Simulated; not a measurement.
# FeSi: properties of a relaxed candidate, part 3 of 4

The task, for FeSi: compute bands, density of states and charges, tighten the relaxation, test it by its phonons and repeat the electronic structure at other levels of theory.

DFT PBE, scalar-relativistic, plane waves, PAW. Earlier steps stand in the parts before.

### 4 Changing settings: dispersion d3bjatm, accuracy low, ecutwfc left out

input.yaml

```yaml
crystal:
  lattice:
    - [4.4480050182, 0.0, 0.0]
    - [0.0, 4.4480050182, 0.0]
    - [0.0, 0.0, 4.4480050182]
  atoms:
    - { symbol: Fe, position: [0.1359995434, 0.1359995434, 0.1359995434] }
    - { symbol: Fe, position: [0.3640004566, 0.8640004566, 0.6359995434] }
    - { symbol: Fe, position: [0.6359995434, 0.3640004566, 0.8640004566] }
    - { symbol: Fe, position: [0.8640004566, 0.6359995434, 0.3640004566] }
    - { symbol: Si, position: [0.8407167122, 0.8407167122, 0.8407167122] }
    - { symbol: Si, position: [0.6592832878, 0.1592832878, 0.3407167122] }
    - { symbol: Si, position: [0.3407167122, 0.6592832878, 0.1592832878] }
    - { symbol: Si, position: [0.1592832878, 0.3407167122, 0.6592832878] }
kpoints:
  mp_grid: { grid: [8, 8, 8] }
hamiltonian:
  xc: pbe
  dispersion: d3bjatm
scf:
  occupations: { method: gaussian, width: 0.01 }
output:
  forces: true
  eigenvalues: true
  stress: true
relax:
  adjacent_minimum: "off"
  f_tol: 0.001
  max_steps: 60
  cell: { stress_tol: 0.01 }
accuracy: low
```

Launch:

```console
dft run input.yaml --threads 1 --pin off --max-ram 2560MiB --backend cpu --events-out ev --progress --plain --runs-dir out
```

Output:

```text
Warning: RAYON_NUM_THREADS=1 ignored (pool sized by the plan → 1); use --threads N
The last accepted step is kept in <dir> (removed where the run ends without a failure and the disk answers)
Engine: dft, aarch64-unknown-linux-gnu
Pseudopotentials: kind: paw
Pseudopotential: Fe, paw, valence charge 16, recommended cutoff 420 eV (normal), Fe.paw
Pseudopotential: Si, paw, valence charge 4, recommended cutoff 420 eV (normal), Si.paw
Functional definition: PBE
  parameter kappa = 0.804
  parameter beta = 0.06672455060314922
  exchange = pbe_x(kappa = kappa, mu = beta*pi^2/3)
  correlation = pbe_c(beta = beta)
Crystal: 8 atoms, lattice volume = 88.003 Å³
Basis set: ecut = 420 eV, 1743 PW (Γ), exchange–correlation on 60×60×60 points (8 copies of the dense FFT grid, shifted against one another)
Bands: 48, of which v1, the nominal top of the filled ones, is band 40 counted from 1 (39 counted from 0)
Symmetry: 12 space group operations
Space group: P213 (ITA 198), of the structure as read, at distance tolerance 4.4e-5 Å
k-points: 45 of 512 (time reversal used)
Non-local potential: Fe, projectors of the file, l = 0: 3, l = 1: 2, l = 2: 3, l = 3: 1
Non-local potential: Si, projectors of the file, l = 0: 2, l = 1: 2, l = 2: 2
PAW form: soft (Blöchl's): semilocal exchange-correlation on the pseudo side does not see the compensation charge
PAW one-centre angular grid: Fe, 590 points (default); XC on 64 Gauss nodes
PAW one-centre angular grid: Si, 110 points (default); XC on 64 Gauss nodes
Initial density: superposition of atomic densities (neutral atoms: chi_scale 0, normalization atom), corrected by the library's trained network
Initial wavefunctions: pseudopotential atomic-orbital guess
Functional: x = pbe(κ = 0.804, μ = 0.2195149727645171), c = pbe(β = 0.06672455060314922)
SCF iter   1: F=—  HF=-20472.640291 eV  |F-HF|=—  |Δ(HF+E_count)|=         —  Δρ=1.24e-2  dr2=4.01e-2  ethr=1.77e-3  ⟨swp⟩=6.4  Hψ=8240  notcnv=0
preconditioner: auto → Resta (q_TF=auto, 2.685 Å⁻¹)  ε∞=23.2  [insulator: Δε(μ)=0.195 eV  Ē_g=5.820 eV  σ=0.010 eV  W_gap=1.00  n_scr=26 (ndim 8)  ℏωp=27.4 eV  f_vac=0.000  D(μ)=0.00/eV (n_scr^D=0)  ε∞_Penn≈23.2]
SCF iter   2: F=—  HF=-20472.624438 eV  |F-HF|=—  |Δ(HF+E_count)|=   1.59e-2  Δρ=5.04e-3  dr2=8.58e-3  ethr=5.01e-5  ⟨swp⟩=2.0  Hψ=2818  notcnv=0  defer=134
SCF iter   3: F=—  HF=-20472.622072 eV  |F-HF|=—  |Δ(HF+E_count)|=   2.37e-3  Δρ=8.94e-4  dr2=4.07e-4  ethr=1.07e-5  ⟨swp⟩=2.0  Hψ=3030  notcnv=0  defer=134
SCF iter   4: F=—  HF=-20472.622030 eV  |F-HF|=—  |Δ(HF+E_count)|=   4.25e-5  Δρ=3.28e-4  dr2=7.81e-5  ethr=5.09e-7  ⟨swp⟩=2.0  Hψ=3326  notcnv=0  defer=134
SCF iter   5: F=—  HF=-20472.621930 eV  |F-HF|=—  |Δ(HF+E_count)|=   1.00e-4  Δρ=6.50e-5  dr2=2.77e-6  ethr=9.76e-8  ⟨swp⟩=2.0  Hψ=2829  notcnv=0  defer=134
SCF iter   6: F=—  HF=-20472.621929 eV  |F-HF|=—  |Δ(HF+E_count)|=   7.39e-7  Δρ=1.56e-5  dr2=1.31e-7  ethr=3.46e-9  ⟨swp⟩=2.0  Hψ=2964  notcnv=0  defer=134
SCF iter   7: F=-20472.621929 eV  HF=-20472.621929 eV  |F-HF|=8.48e-9  |Δ(HF+E_count)|=   1.73e-8  Δρ=4.11e-6  dr2=1.04e-8  ethr=1.25e-10  ⟨swp⟩=8.7  Hψ=8330  notcnv=0
SCF 1 converged in 7 iterations: F = -20472.621929 eV  dr2 = 1.04e-8
relax step   1: F+E_penalty+E_count = -20472.62192884 eV  Δ(F+E_penalty+E_count) = +0.000e0 eV  max|allowed force component| = 2.561e-3 eV/Å  Δτ_max = 0.0000 Å  P = -5.708 GPa  Ω = 88.003 Å³  (7 SCF iters, dr2 threshold 1.00e-7 eV, accepted)
Crystal: 8 atoms, lattice volume = 86.661 Å³
Initial density: handed on by an earlier stage of this run
Initial wavefunctions: those handed on with the density
iter 1 solved again at ethr=7.16e-6 eV; its pass at ethr=3.10e-3 eV (dr2=5.72e-3 eV) is discarded
SCF iter   1: F=—  HF=-20472.657383 eV  |F-HF|=—  |Δ(HF+E_count)|=         —  Δρ=3.20e-3  dr2=5.50e-3  ethr=7.16e-6  ⟨swp⟩=3.0  Hψ=9666  notcnv=0
preconditioner: auto → Resta (q_TF=auto, 2.692 Å⁻¹)  ε∞=22.9  [insulator: Δε(μ)=0.170 eV  Ē_g=5.909 eV  σ=0.010 eV  W_gap=1.00  n_scr=26 (ndim 8)  ℏωp=27.6 eV  f_vac=0.000  D(μ)=0.00/eV (n_scr^D=0)  ε∞_Penn≈22.9]
SCF iter   2: F=—  HF=-20472.656534 eV  |F-HF|=—  |Δ(HF+E_count)|=   8.49e-4  Δρ=9.05e-4  dr2=3.33e-4  ethr=6.88e-6  ⟨swp⟩=2.0  Hψ=3111  notcnv=0
SCF iter   3: F=—  HF=-20472.656451 eV  |F-HF|=—  |Δ(HF+E_count)|=   8.22e-5  Δρ=3.37e-4  dr2=6.34e-5  ethr=4.16e-7  ⟨swp⟩=2.0  Hψ=3134  notcnv=0
SCF iter   4: F=—  HF=-20472.656448 eV  |F-HF|=—  |Δ(HF+E_count)|=   3.22e-6  Δρ=1.35e-4  dr2=1.64e-5  ethr=7.93e-8  ⟨swp⟩=2.0  Hψ=3240  notcnv=0
iter 5 did not close the SCF: its close was put off for the readings that it lacked (scf_convergence_deferred on its scf_iter line)
SCF iter   5: F=-20472.656445 eV  HF=-20472.656445 eV  |F-HF|=2.20e-8  |Δ(HF+E_count)|=   2.74e-6  Δρ=2.23e-5  dr2=2.59e-7  ethr=2.05e-8  ⟨swp⟩=2.1  Hψ=2732  notcnv=0
SCF iter   6: F=-20472.656445 eV  HF=-20472.656445 eV  |F-HF|=1.14e-8  |Δ(HF+E_count)|=   4.40e-8  Δρ=6.25e-6  dr2=1.76e-8  ethr=3.24e-10  ⟨swp⟩=2.6  Hψ=7082  notcnv=0
SCF 2 converged in 6 iterations: F = -20472.656445 eV  dr2 = 1.76e-8
relax step   2: F+E_penalty+E_count = -20472.65644544 eV  Δ(F+E_penalty+E_count) = -3.452e-2 eV  max|allowed force component| = 9.098e-3 eV/Å  Δτ_max = 0.0037 Å  P = -2.322 GPa  Ω = 86.661 Å³  energy of the carried Pulay correction = +5.776e-4 eV  (6 SCF iters, dr2 threshold 8.00e-7 eV, accepted)
Crystal: 8 atoms, lattice volume = 85.733 Å³
iter 1 solved again at ethr=3.55e-6 eV; its pass at ethr=3.10e-3 eV (dr2=2.84e-3 eV) is discarded
SCF iter   1: F=—  HF=-20472.663930 eV  |F-HF|=—  |Δ(HF+E_count)|=         —  Δρ=2.42e-3  dr2=2.78e-3  ethr=3.55e-6  ⟨swp⟩=3.0  Hψ=9641  notcnv=0
preconditioner: auto → Resta (q_TF=auto, 2.697 Å⁻¹)  ε∞=22.6  [insulator: Δε(μ)=0.168 eV  Ē_g=5.972 eV  σ=0.010 eV  W_gap=1.00  n_scr=26 (ndim 8)  ℏωp=27.8 eV  f_vac=0.000  D(μ)=0.00/eV (n_scr^D=0)  ε∞_Penn≈22.6]
SCF iter   2: F=—  HF=-20472.663539 eV  |F-HF|=—  |Δ(HF+E_count)|=   3.92e-4  Δρ=8.06e-4  dr2=1.98e-4  ethr=3.47e-6  ⟨swp⟩=2.0  Hψ=3094  notcnv=0
SCF iter   3: F=—  HF=-20472.663499 eV  |F-HF|=—  |Δ(HF+E_count)|=   3.95e-5  Δρ=2.83e-4  dr2=3.37e-5  ethr=2.48e-7  ⟨swp⟩=2.0  Hψ=2915  notcnv=0
SCF iter   4: F=—  HF=-20472.663499 eV  |F-HF|=—  |Δ(HF+E_count)|=   2.44e-7  Δρ=9.53e-5  dr2=7.86e-6  ethr=4.22e-8  ⟨swp⟩=2.0  Hψ=3240  notcnv=0
iter 5 did not close the SCF: its close was put off for the readings that it lacked (scf_convergence_deferred on its scf_iter line)
SCF iter   5: F=-20472.663498 eV  HF=-20472.663498 eV  |F-HF|=7.37e-9  |Δ(HF+E_count)|=   1.31e-6  Δρ=1.56e-5  dr2=1.24e-7  ethr=9.83e-9  ⟨swp⟩=2.0  Hψ=2706  notcnv=0
SCF iter   6: F=-20472.663498 eV  HF=-20472.663498 eV  |F-HF|=7.00e-9  |Δ(HF+E_count)|=   2.59e-8  Δρ=4.72e-6  dr2=1.06e-8  ethr=1.54e-10  ⟨swp⟩=2.1  Hψ=6620  notcnv=0
SCF 3 converged in 6 iterations: F = -20472.663498 eV  dr2 = 1.06e-8
relax step   3: F+E_penalty+E_count = -20472.66349793 eV  Δ(F+E_penalty+E_count) = -7.052e-3 eV  max|allowed force component| = 5.371e-3 eV/Å  Δτ_max = 0.0041 Å  P = +0.138 GPa  Ω = 85.733 Å³  energy of the carried Pulay correction = +9.822e-4 eV  (6 SCF iters, dr2 threshold 8.00e-7 eV, accepted)
[... 12 lines left out ...]
relax step   4: F+E_penalty+E_count = -20472.66350967 eV  Δ(F+E_penalty+E_count) = -1.174e-5 eV  max|allowed force component| = 1.964e-3 eV/Å  Δτ_max = 0.0003 Å  P = +0.011 GPa  Ω = 85.773 Å³  energy of the carried Pulay correction = +9.646e-4 eV  (6 SCF iters, dr2 threshold 4.79e-8 eV, accepted)
[... 10 lines left out ...]
relax step   5: F+E_penalty+E_count = -20472.66351214 eV  Δ(F+E_penalty+E_count) = -2.469e-6 eV  max|allowed force component| = 4.393e-5 eV/Å  Δτ_max = 0.0003 Å  P = +0.000 GPa  Ω = 85.773 Å³  energy of the carried Pulay correction = +9.646e-4 eV  (6 SCF iters, dr2 threshold 2.97e-10 eV, accepted)
[... 11 lines left out ...]
relax step   6: F+E_penalty+E_count = -20472.66268646 eV  Δ(F+E_penalty+E_count) = +8.257e-4 eV  max|allowed force component| = 1.098e-4 eV/Å  Δτ_max = 0.0000 Å  P = -0.011 GPa  Ω = 85.773 Å³  stress off target by 1.11e-2 GPa  SCF on the basis re-selected at this cell (its energy is not comparable with the rows above)  (7 SCF iters)
[... 13 lines left out ...]
relax step   7: F+E_penalty+E_count = -20472.66268850 eV  Δ(F+E_penalty+E_count) = -2.043e-6 eV  max|allowed force component| = 7.321e-6 eV/Å  Δτ_max = 0.0000 Å  P = -0.000 GPa  Ω = 85.769 Å³  energy of the carried Pulay correction = +1.888e-6 eV  (6 SCF iters, dr2 threshold 3.06e-10 eV, accepted)
iter 1 solved again at ethr=4.97e-7 eV; its pass at ethr=3.10e-3 eV (dr2=3.97e-4 eV) is discarded
SCF iter   1: F=—  HF=-20472.662701 eV  |F-HF|=—  |Δ(HF+E_count)|=         —  Δρ=3.77e-6  dr2=6.50e-9  ethr=4.97e-7  ⟨swp⟩=3.1  Hψ=13991  notcnv=0
eigensolver tolerance schedule: the retry pair's looser diagonalisation over-reported the residual by 61120.17 of it (diagonalisation noise at an unbounded share of the residual, at the tolerance the schedule requests for it); recorded, not acted on — ethr = c·dr2/N_el stays at c = 1.0e-1
SCF iter   2: F=—  HF=-20472.662689 eV  |F-HF|=—  |Δ(HF+E_count)|=   1.29e-5  Δρ=1.64e-6  dr2=1.15e-9  ethr=8.13e-12  ⟨swp⟩=3.2  Hψ=5810  notcnv=0
SCF iter   3: F=—  HF=-20472.662689 eV  |F-HF|=—  |Δ(HF+E_count)|=  1.75e-10  Δρ=1.13e-6  dr2=5.48e-10  ethr=1.44e-12  ⟨swp⟩=1.0  Hψ=2160  notcnv=0
SCF iter   4: F=—  HF=-20472.662689 eV  |F-HF|=—  |Δ(HF+E_count)|=  9.46e-11  Δρ=7.33e-7  dr2=2.40e-10  ethr=1.00e-12  ⟨swp⟩=1.0  Hψ=2160  notcnv=0
SCF iter   5: F=—  HF=-20472.662689 eV  |F-HF|=—  |Δ(HF+E_count)|=  2.18e-11  Δρ=5.74e-7  dr2=1.49e-10  ethr=1.00e-12  ⟨swp⟩=1.0  Hψ=2160  notcnv=0
SCF iter   6: F=—  HF=-20472.662689 eV  |F-HF|=—  |Δ(HF+E_count)|=  7.28e-12  Δρ=4.73e-7  dr2=1.01e-10  ethr=1.00e-12  ⟨swp⟩=1.0  Hψ=2160  notcnv=0
SCF iter   7: F=—  HF=-20472.662689 eV  |F-HF|=—  |Δ(HF+E_count)|=  7.28e-12  Δρ=3.15e-7  dr2=4.44e-11  ethr=1.00e-12  ⟨swp⟩=1.0  Hψ=2160  notcnv=0
SCF iter   8: F=—  HF=-20472.662689 eV  |F-HF|=—  |Δ(HF+E_count)|=  1.46e-11  Δρ=1.44e-7  dr2=9.12e-12  ethr=1.00e-12  ⟨swp⟩=1.0  Hψ=2160  notcnv=0
iter 9 did not close the SCF: its close was put off for the readings that it lacked (scf_convergence_deferred on its scf_iter line)
SCF iter   9: F=-20472.662689 eV  HF=-20472.662689 eV  |F-HF|=1.09e-11  |Δ(HF+E_count)|=  3.64e-12  Δρ=2.02e-8  dr2=1.83e-13  ethr=1.00e-12  ⟨swp⟩=1.0  Hψ=2160  notcnv=0
iter 10 did not close the SCF: its close was put off for the readings that it lacked (scf_convergence_deferred on its scf_iter line)
SCF iter  10: F=-20472.662689 eV  HF=-20472.662689 eV  |F-HF|=3.64e-12  |Δ(HF+E_count)|=  3.64e-12  Δρ=1.21e-9  dr2=9.37e-16  ethr=1.00e-12  ⟨swp⟩=1.0  Hψ=2160  notcnv=0
iter 11 did not close the SCF: its close was put off for the readings that it lacked (scf_convergence_deferred on its scf_iter line)
SCF iter  11: F=-20472.662689 eV  HF=-20472.662689 eV  |F-HF|=0.00e0  |Δ(HF+E_count)|=  3.64e-12  Δρ=5.15e-10  dr2=2.03e-16  ethr=1.00e-12  ⟨swp⟩=1.0  Hψ=2160  notcnv=0
iter 12 did not close the SCF: its close was put off for the readings that it lacked (scf_convergence_deferred on its scf_iter line)
SCF iter  12: F=-20472.662689 eV  HF=-20472.662689 eV  |F-HF|=3.64e-12  |Δ(HF+E_count)|=    0.00e0  Δρ=2.41e-10  dr2=3.32e-17  ethr=1.00e-12  ⟨swp⟩=1.0  Hψ=2160  notcnv=0
SCF iter  13: F=-20472.662689 eV  HF=-20472.662689 eV  |F-HF|=1.09e-11  |Δ(HF+E_count)|=  3.64e-12  Δρ=7.79e-11  dr2=4.11e-18  ethr=1.00e-12  ⟨swp⟩=1.0  Hψ=4506  notcnv=0
SCF 8 converged in 13 iterations: F = -20472.662689 eV  dr2 = 4.11e-18
relax step   8: F+E_penalty+E_count = -20472.66268850 eV  Δ(F+E_penalty+E_count) = +0.000e0 eV  max|allowed force component| = 7.445e-6 eV/Å  Δτ_max = 0.0000 Å  P = -0.000 GPa  Ω = 85.769 Å³  stress off target by 6.65e-5 GPa  SCF on the basis re-selected at this cell (its energy is not comparable with the rows above)  (13 SCF iters)
basis re-selected at this cell: Δ(F+E_penalty+E_count) = +0.000e0 eV, ΔP = -0.000 GPa vs the last step (what re-selecting the basis moved, of the pressure what is left beyond the Pulay correction that the steps carried, after the strain that the cell walked since its last selection, with what the two solves' SCF thresholds leave and, on support functions, any second-order correction that the steps lacked; it is no measure of the basis error at this ecutwfc). This SCF's stress stands 6.65e-5 GPa from its target on what of the cell is left free (relax.cell.stress_tol is 1.00e-2 GPa) and its largest allowed force component is 7.44e-6 eV/Å (relax.f_tol is 1.00e-3 eV/Å): within both
SCF converged after 13 iterations
Free energy (F): -20472.662689 eV
Harris-Foulkes:  -20472.662689 eV  (|F-HF|=1.09e-11)
Internal energy: -20472.662689 eV  (E = F + TS)
E sigma→0 (E₀):  -20472.662689 eV
Fermi energy:    17.267850 eV
--- Per-component energies (eV) ---
  E_band       = -762.290188
  E_kinetic    = 1617.751767
  E_local      = -10395.090067  (includes V_loc(G=0)·N_el)
  E_nonlocal   = 951.785290
  E_hartree    = 4537.948828
  E_xc         = -711.795327
  E_vxc        = -820.668892  (∫ρ·V_xc dr)
  E_paw        = -7507.467998  (= ΣΔE_a)
  E_vpaw       = -1191.969636  (= ΣTr[D̂ρ^β])
  E_aug_tail   = 0.003693  (compensation charges beyond the density's cutoff)
  E_ewald      = -8962.365216
  E_disp       = -3.433659  (pairwise vdW)
  E_smearing   = -0.000000  (= −TS)
  E_closure    = -0.000000  (closes the sum)
  Σ components = -20472.662689   (vs F -20472.662689, Δ=0.00e0)
--- Forces (eV/Å), atoms counted from 1 ---
  atom   1  Fe    -0.00000452    -0.00000452    -0.00000452
  atom   2  Fe     0.00000452     0.00000452    -0.00000452
  atom   3  Fe    -0.00000452     0.00000452     0.00000452
  atom   4  Fe     0.00000452    -0.00000452     0.00000452
  atom   5  Si     0.00000744     0.00000744     0.00000744
  atom   6  Si    -0.00000744    -0.00000744     0.00000744
  atom   7  Si     0.00000744    -0.00000744    -0.00000744
  atom   8  Si    -0.00000744     0.00000744    -0.00000744
  max |Σ_I F_I| component: 6.48e-17 eV/Å
--- Stress (GPa, compression-positive) ---
       -0.000067      -0.000000       0.000000
       -0.000000      -0.000067      -0.000000
        0.000000       0.000000      -0.000067
  P = ⅓ Tr σ = -0.0001 GPa (-0.001 kbar)
--- Band table (eV; the first three rows and the last of 45) ---
  k-point 0: bands = ["-69.4923", "-69.4706", "-69.4706", "-69.4706", "-35.8133", "-35.8133", "-35.8133", "-35.7447", "-35.5284", "-35.5284", "-35.5284", "-35.4650", "-35.4650", "-35.4419", "-35.4419", "-35.4419", "3.6954", "9.1569", "9.1569", "9.1569", "11.9920", "11.9920", "11.9920", "13.6039", "13.6039", "13.6039", "14.1106", "14.3195", "14.3195", "14.6794", "14.6794", "14.6794", "15.2327", "15.2327", "15.2327", "16.8862", "16.8862", "16.8862", "17.1348", "17.1348", "17.8796", "17.8796", "17.8796", "20.3438", "20.3438", "20.3438", "20.9121", "20.9121"]
  k-point 1: bands = ["-69.4917", "-69.4731", "-69.4704", "-69.4689", "-35.8193", "-35.8141", "-35.8047", "-35.7466", "-35.5384", "-35.5309", "-35.5158", "-35.4646", "-35.4625", "-35.4450", "-35.4439", "-35.4399", "3.8147", "8.3852", "9.2256", "9.7321", "11.5156", "12.0671", "12.5660", "12.9973", "13.3315", "14.0576", "14.2198", "14.3318", "14.4665", "14.6513", "14.7148", "14.7186", "15.0842", "15.2072", "15.4570", "16.7329", "16.7682", "17.0668", "17.0977", "17.1324", "17.6657", "17.8315", "18.1787", "19.9250", "20.0574", "20.4576", "20.5120", "21.1301"]
  k-point 2: bands = ["-69.4899", "-69.4763", "-69.4698", "-69.4681", "-35.8226", "-35.8163", "-35.7943", "-35.7521", "-35.5451", "-35.5367", "-35.5017", "-35.4637", "-35.4565", "-35.4493", "-35.4485", "-35.4393", "4.1681", "7.4315", "9.4271", "10.1986", "11.2228", "12.2261", "12.4576", "12.8751", "13.1801", "13.8053", "14.4111", "14.5060", "14.6701", "14.6714", "14.7462", "14.8259", "15.1084", "15.1998", "15.5808", "16.3978", "16.7127", "17.0019", "17.1298", "17.1687", "17.5098", "17.6968", "18.6182", "19.6249", "19.6315", "20.0168", "20.4301", "21.4441"]
  k-point 44: bands = ["-69.4760", "-69.4760", "-69.4760", "-69.4760", "-35.7983", "-35.7983", "-35.7983", "-35.7983", "-35.5213", "-35.5213", "-35.5213", "-35.5213", "-35.4376", "-35.4376", "-35.4376", "-35.4376", "7.9351", "7.9351", "7.9351", "7.9351", "10.5471", "10.5471", "10.5471", "10.5471", "14.3879", "14.3879", "14.3879", "14.3879", "14.5862", "14.5862", "14.5862", "14.5862", "16.4155", "16.4155", "16.4155", "16.4155", "16.4851", "16.4851", "16.4851", "16.4851", "17.7002", "17.7002", "17.7002", "17.7002", "22.9620", "22.9620", "22.9620", "22.9620"]
--- Relaxed structure (6 steps of the walk, 6 accepted, 2 SCFs on fresh bases) ---
  F+E_penalty+E_count = -20472.66268850 eV   max|allowed force component| = 7.445e-6 eV/Å   (the final SCF, on the basis selected at the relaxed cell)
  cell:  # Å, volume = 85.7688 Å³
    - [4.410046435362473, 1.0913603018194337e-33, 1.925929944387236e-34]
    - [9.62964972193618e-34, 4.410046435362473, 6.419766481290786e-35]
    - [6.419766481290789e-35, 6.419766481290786e-35, 4.410046435362473]
  atoms:
    - { symbol: Fe, position: [0.1370984281923198, 0.1370984281923198, 0.1370984281923198] }
    - { symbol: Fe, position: [0.3629015718076802, 0.8629015718076802, 0.6370984281923198] }
    - { symbol: Fe, position: [0.6370984281923198, 0.3629015718076802, 0.8629015718076802] }
    - { symbol: Fe, position: [0.8629015718076802, 0.6370984281923198, 0.3629015718076802] }
    - { symbol: Si, position: [0.8412188365031381, 0.8412188365031381, 0.8412188365031381] }
    - { symbol: Si, position: [0.6587811634968619, 0.15878116349686194, 0.34121883650313806] }
    - { symbol: Si, position: [0.34121883650313806, 0.6587811634968619, 0.15878116349686194] }
    - { symbol: Si, position: [0.15878116349686194, 0.34121883650313806, 0.6587811634968619] }
```

It took 2.9 min on 1 thread of Arm Neoverse V1, shared host; peak memory 0.41 GiB.

```
    run     ending                                     energy change  pressure (GPa)  gap (eV)  force (eV/Å)  cycles     time
 step 3  converged                                                 0             0.0      0.17          0.00       -     68 s
variant  converged  -424.2 meV/atom (offset of the dispersion model)             0.0      0.17          0.00       -  2.9 min
```

Changing the dispersion term moves the energy by -424.2 meV/atom, and the final volume goes from 88.00 to 85.77 Å³. The dispersion term adds attraction between atoms. Cost: 2.9 min against 68 s.

(Part 3 of 4 ends here.)
